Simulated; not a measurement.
# GaH₈NSi₂: a spread of methods and bases

How do the results and run time of GaH₈NSi₂ respond when the settings are drawn wide?

The runs use an electronic-structure code, Gaussian basis; the settings change from run to run.

**1. The molecule**

The structure was relaxed beforehand with PBE0-D4 in a triple-zeta def2 set.

SMILES `[SiH3][N]([SiH3])[GaH2]`, 12 atoms, charge 0, spin multiplicity 1.

Atoms are counted from 1 here; the program's logs count them from 0.

Bond lengths: Si1–N2 1.735 Å, Si1–H5 1.485 Å, Si1–H6 1.490 Å, Si1–H7 1.489 Å, N2–Si3 1.735 Å, N2–Ga4 1.854 Å, Si3–H8 1.485 Å, Si3–H9 1.490 Å, Si3–H10 1.489 Å, Ga4–H11 1.559 Å, Ga4–H12 1.559 Å. Angles: N2–Si1–H5 109.3°, N2–Si1–H6 110.9°, N2–Si1–H7 111.0°, H5–Si1–H6 109.1°, H5–Si1–H7 109.0°, H6–Si1–H7 107.4°, Si1–N2–Si3 119.0°, Si1–N2–Ga4 120.5°, Si3–N2–Ga4 120.5°, N2–Si3–H8 109.3°, N2–Si3–H9 110.9°, N2–Si3–H10 111.0°, H8–Si3–H9 109.1°, H8–Si3–H10 109.0°, H9–Si3–H10 107.4°, N2–Ga4–H11 116.1°, N2–Ga4–H12 116.1°, H11–Ga4–H12 127.8°.

**2. wB97M-V/def2-SVPD**

Set apart from the defaults: atoms shaken by 0.03 Å, a grid of angular degree 11, relativity set to scalar.

Input file in.yaml:

```yaml
crystal:
  periodic: [false, false, false]
  atoms:
    - {symbol: Si, position_ang: [-0.408489, 1.378172, -0.792651]}
    - {symbol: N, position_ang: [-0.041186, -0.142335, -0.091916]}
    - {symbol: Si, position_ang: [0.977704, -0.115797, 1.286540]}
    - {symbol: Ga, position_ang: [-0.789890, -1.665944, -0.714150]}
    - {symbol: H, position_ang: [-1.422329, 1.173541, -1.906922]}
    - {symbol: H, position_ang: [-1.039958, 2.355847, 0.163558]}
    - {symbol: H, position_ang: [0.820932, 2.007988, -1.311304]}
    - {symbol: H, position_ang: [1.185432, -1.600020, 1.811027]}
    - {symbol: H, position_ang: [2.412108, 0.452572, 0.939014]}
    - {symbol: H, position_ang: [0.486673, 0.630533, 2.429183]}
    - {symbol: H, position_ang: [-1.669160, -1.625238, -1.969108]}
    - {symbol: H, position_ang: [-0.414543, -2.973223, 0.110139]}
basis:
  gaussian: {orbitals: def2-SVPD, final_grid: {core_spheres: 5, valence_spheres: 4, degree: 11}}
hamiltonian: {xc: {name: wB97M-V}, pseudopotentials: {relativity: scalar}}
```

Launch:

```sh
dft run in.yaml --threads 4 --pin off --events-out ev --progress --plain --max-ram 10444MiB
```

Log, shortened:

```text
Functional definition: wB97M-V
  name "wB97M-V"
  cite "Mardirossian & Head-Gordon, J. Chem. Phys. 144, 214110 (2016) doi:10.1063/1.4952647"
  cite "Becke, J. Chem. Phys. 107, 8554 (1997) doi:10.1063/1.475007"
  cite "Vydrov & Van Voorhis, J. Chem. Phys. 133, 244103 (2010) doi:10.1063/1.3521275"
  # Of w^i u^j: cxij and so on, Table III.
[...]
  gx(w, u) = 1 - cx + cx01*u + cx10*w
  gss(w, u) = css00 + css04*u^4 + css10*w + css20*w^2 + css43*w^4*u^3
  gos(w, u) = cos00 + cos10*w + (cos20 + cos21*u)*w^2 + (cos60 + cos61*u)*w^6
[...]
      + integral(e_c_pw_mod_opposite_spin*gos(b97_w_opposite, b97_u_opposite)) + vv10(b, c)
1603 factors; their error is unknown
667 factors; integrals over basis functions are off by at most 8.0e-6 eV
[...]
mean field -70176.42031451 eV, -2578.9358792722 hartree, gradient 3.4e-5 eV, S^2 0.000000; 0 other end points of the search recorded, 0 dependent functions left out
reference -70176.42039916 eV, -2578.9358823830 hartree; 37, 37 occupied and 133, 133 virtual orbitals, 1603 factors
Total energy: -70176.42039916 eV, -2578.9358823830 hartree
Relativity: scalar
```

Wall time 3.9 s (4 threads of Intel Xeon at 2.60GHz, shared host); peak memory 0.54 GiB.

**3. revPBE/def2-TZVPD**

Set apart from the defaults: charge +1, multiplicity 2, restricted open-shell orbitals, atoms shaken by 0.15 Å, D3(BJ) with three-body dispersion.

Input file in.yaml:

```yaml
crystal:
  periodic: [false, false, false]
  atoms:
    - {symbol: Si, position_ang: [-0.455659, 1.423486, -0.662031]}
    - {symbol: N, position_ang: [-0.086026, -0.415935, 0.133967]}
    - {symbol: Si, position_ang: [0.781175, -0.300011, 1.409678]}
    - {symbol: Ga, position_ang: [-0.844138, -1.520600, -0.707286]}
    - {symbol: H, position_ang: [-1.635550, 1.229123, -2.052614]}
    - {symbol: H, position_ang: [-0.958313, 2.310919, 0.153618]}
    - {symbol: H, position_ang: [0.821743, 2.203837, -1.505435]}
    - {symbol: H, position_ang: [1.380345, -1.708228, 1.839612]}
    - {symbol: H, position_ang: [2.669835, 0.401659, 1.063141]}
    - {symbol: H, position_ang: [0.415693, 0.982797, 2.394128]}
    - {symbol: H, position_ang: [-1.475385, -1.638921, -1.587948]}
    - {symbol: H, position_ang: [-0.311111, -3.017223, -0.030943]}
basis:
  gaussian: {orbitals: def2-TZVPD}
total_charge: 1
magnetization: {spin_polarized: false, initial_magnetization: 1}
hamiltonian: {xc: {name: revPBE}, dispersion: d3bjatm}
output: {forces: true}
```

The command is unchanged.

Log, shortened:

```text
Functional definition: revPBE
  name "revPBE"
  cite "Zhang & Yang, Phys. Rev. Lett. 80, 890 (1998) doi:10.1103/PhysRevLett.80.890"
  cite "Perdew, Burke & Ernzerhof, Phys. Rev. Lett. 77, 3865 (1996) doi:10.1103/PhysRevLett.77.3865"
[...]
1513 factors; their error is unknown
[...]
mean field -69730.24548057 eV, -2562.5392565528 hartree, gradient 2.1e-5 eV, S^2 0.750000; 4 other end points of the search recorded, 0 dependent functions left out
[...]
reference -69730.24555423 eV, -2562.5392592601 hartree; 37, 36 occupied and 212, 213 virtual orbitals, 1513 factors
Total energy: -69730.98546956 eV, -2562.5664506466 hartree
Atom 0 at    -0.455659     1.423486    -0.662031 Å, force     1.912770    -2.666956    -6.400371 eV/Å
Atom 1 at    -0.086026    -0.415935     0.133967 Å, force     0.907858     9.865527    -0.417236 eV/Å
Atom 2 at     0.781175    -0.300011     1.409678 Å, force     5.422468     0.755364     6.480572 eV/Å
Atom 3 at    -0.844138    -1.520600    -0.707286 Å, force     7.078035    -6.566911    10.459135 eV/Å
Atom 4 at    -1.635550     1.229123    -2.052614 Å, force     1.629644    -0.169827     2.162389 eV/Å
Atom 5 at    -0.958313     2.310919     0.153618 Å, force    -1.891534     2.773858     3.539901 eV/Å
Atom 6 at     0.821743     2.203837    -1.505435 Å, force    -1.311973    -1.478301     1.386063 eV/Å
Atom 7 at     1.380345    -1.708228     1.839612 Å, force    -0.646301     1.126957     0.008362 eV/Å
Atom 8 at     2.669835     0.401659     1.063141 Å, force    -1.428755    -0.451501     0.156482 eV/Å
Atom 9 at     0.415693     0.982797     2.394128 Å, force     0.464949    -1.484851    -0.994338 eV/Å
Atom 10 at    -1.475385    -1.638921    -1.587948 Å, force   -12.052214    -2.168279   -16.208096 eV/Å
Atom 11 at    -0.311111    -3.017223    -0.030943 Å, force    -0.084949     0.464919    -0.172863 eV/Å
Dipole moment:     0.222356     0.383352     0.368197 e Å
```

Wall time 16 s (4 threads of Intel Xeon at 2.60GHz, shared host); peak memory 1 GiB.

Largest force 20.314 eV/Å.

**4. RPA/pcseg-2**

This run has atoms shaken by 0.08 Å, density fitting with def2-universal-jkfit, relativity set to scalar, correlated electrons set to outside_noble_gas.

Input file in.yaml:

```yaml
crystal:
  periodic: [false, false, false]
  atoms:
    - {symbol: Si, position_ang: [-0.416390, 1.439378, -0.848459]}
    - {symbol: N, position_ang: [0.008528, -0.223783, -0.069753]}
    - {symbol: Si, position_ang: [1.000840, -0.137039, 1.148773]}
    - {symbol: Ga, position_ang: [-0.771655, -1.784272, -0.650950]}
    - {symbol: H, position_ang: [-1.326301, 1.121987, -1.969692]}
    - {symbol: H, position_ang: [-1.030874, 2.340248, 0.160208]}
    - {symbol: H, position_ang: [0.838416, 2.056871, -1.305027]}
    - {symbol: H, position_ang: [1.147467, -1.387060, 1.794497]}
    - {symbol: H, position_ang: [2.269378, 0.376455, 0.949465]}
    - {symbol: H, position_ang: [0.419847, 0.654040, 2.558122]}
    - {symbol: H, position_ang: [-1.728462, -1.479403, -1.917690]}
    - {symbol: H, position_ang: [-0.372021, -3.064412, 0.006746]}
basis:
  gaussian: {orbitals: pcseg-2, fitting: {mean_field: def2-universal-jkfit}}
hamiltonian: {xc: {name: HF}, pseudopotentials: {relativity: scalar}}
correlation: {method: rpa, electrons: outside_noble_gas}
```

The command is unchanged.

Log:

```text
Functional definition: HF
  name "HF"
  cite "Fock, Z. Phys. 61, 126 (1930) doi:10.1007/BF01340294"
  parent pbe
  exchange = exact_x
  correlation = 0
743 factors; integrals over basis functions are off by at most 1.3e0 eV
mean field evaluation 1: about -70106.6039 eV, gradient 4.3e1 eV
mean field evaluation 2: about -70109.2546 eV, gradient 3.0e1 eV
mean field evaluation 4: about -70111.3182 eV, gradient 5.1e-1 eV
mean field -70111.32045347 eV, -2576.5435035053 hartree, gradient 2.1e-6 eV, S^2 0.000000; 0 other end points of the search recorded, 0 dependent functions left out
25 core orbitals not correlated: weight in the atoms' cores, before any rotation towards them, 0.841 or more for the frozen orbitals, at most 0.166 for the correlated occupied ones
reference -70111.32045347 eV, -2576.5435035053 hartree; 12, 12 occupied and 216, 216 virtual orbitals, 743 factors
Total energy: -70130.54927846 eV, -2577.2501497899 hartree
Relativity: scalar
```

Run time: 2.2 s. Hardware: 4 threads of Intel Xeon at 2.60GHz, shared host; peak memory 0.46 GiB.

**5. HSE06/aug-cc-pVTZ**

This run has finite nuclei, D3(BJ) with three-body dispersion.

Input file in.yaml:

```yaml
crystal:
  periodic: [false, false, false]
  atoms:
    - {symbol: Si, position_ang: [-0.429443, 1.399105, -0.800204]}
    - {symbol: N, position_ang: [-0.056209, -0.119470, -0.048691]}
    - {symbol: Si, position_ang: [1.016146, -0.143478, 1.314989]}
    - {symbol: Ga, position_ang: [-0.791869, -1.694494, -0.694625]}
    - {symbol: H, position_ang: [-1.391378, 1.175192, -1.909702]}
    - {symbol: H, position_ang: [-1.030053, 2.343868, 0.182404]}
    - {symbol: H, position_ang: [0.798558, 2.042632, -1.344701]}
    - {symbol: H, position_ang: [1.206143, -1.545892, 1.766190]}
    - {symbol: H, position_ang: [2.340975, 0.437360, 0.959522]}
    - {symbol: H, position_ang: [0.464960, 0.659294, 2.442051]}
    - {symbol: H, position_ang: [-1.741344, -1.554607, -1.923596]}
    - {symbol: H, position_ang: [-0.386508, -2.999519, 0.056384]}
basis:
  gaussian: {orbitals: aug-cc-pVTZ, nuclear_model: gaussian}
hamiltonian: {xc: {name: HSE06}, dispersion: d3bjatm}
output: {forces: true}
```

Same command.

Log, shortened:

```text
Functional definition: HSE06
  name "HSE06"
  cite "Heyd, Scuseria & Ernzerhof, J. Chem. Phys. 118, 8207 (2003) doi:10.1063/1.1564060"
  cite "Krukau, Vydrov, Izmaylov & Scuseria, J. Chem. Phys. 125, 224106 (2006) doi:10.1063/1.2404663"
  cite "Heyd & Scuseria, J. Chem. Phys. 120, 7274 (2004) doi:10.1063/1.1668634"
  cite "Ernzerhof & Perdew, J. Chem. Phys. 109, 3313 (1998) doi:10.1063/1.476928"
  cite "Perdew, Burke & Ernzerhof, Phys. Rev. Lett. 77, 3865 (1996) doi:10.1103/PhysRevLett.77.3865"
  parent pbe
[...]
  # The whole range is PBE's own exchange, as in plane waves. The composition of these papers is wPBEh.
[...]
1904 factors; their error is unknown
169 factors; integrals over basis functions are off by at most 2.2e-6 eV
[...]
Atom 2 at     1.016146    -0.143478     1.314989 Å, force     0.069447    -0.006965     0.088343 eV/Å
Atom 3 at    -0.791869    -1.694494    -0.694625 Å, force    -0.001047    -0.002425    -0.001080 eV/Å
Atom 4 at    -1.391378     1.175192    -1.909702 Å, force    -0.030698    -0.003455    -0.036381 eV/Å
Atom 5 at    -1.030053     2.343868     0.182404 Å, force    -0.020972     0.036930     0.031322 eV/Å
Atom 6 at     0.798558     2.042632    -1.344701 Å, force     0.041310     0.026835    -0.020385 eV/Å
Atom 7 at     1.206143    -1.545892     1.766190 Å, force     0.008480    -0.043695     0.017147 eV/Å
Atom 8 at     2.340975     0.437360     0.959522 Å, force     0.048135     0.020500    -0.007818 eV/Å
Atom 9 at     0.464960     0.659294     2.442051 Å, force    -0.015621     0.027858     0.042526 eV/Å
Atom 10 at    -1.741344    -1.554607    -1.923596 Å, force     0.019180    -0.001338     0.024838 eV/Å
Atom 11 at    -0.386508    -2.999519     0.056384 Å, force    -0.007412     0.027067    -0.014095 eV/Å
Dipole moment:    -0.072804    -0.155391    -0.063562 e Å
```

Wall time 13 s (4 threads of Intel Xeon at 2.60GHz, shared host); peak memory 2.2 GiB.

Largest force 0.209 eV/Å, dipole 0.88 D.

(Continued in part 2 of 2.)
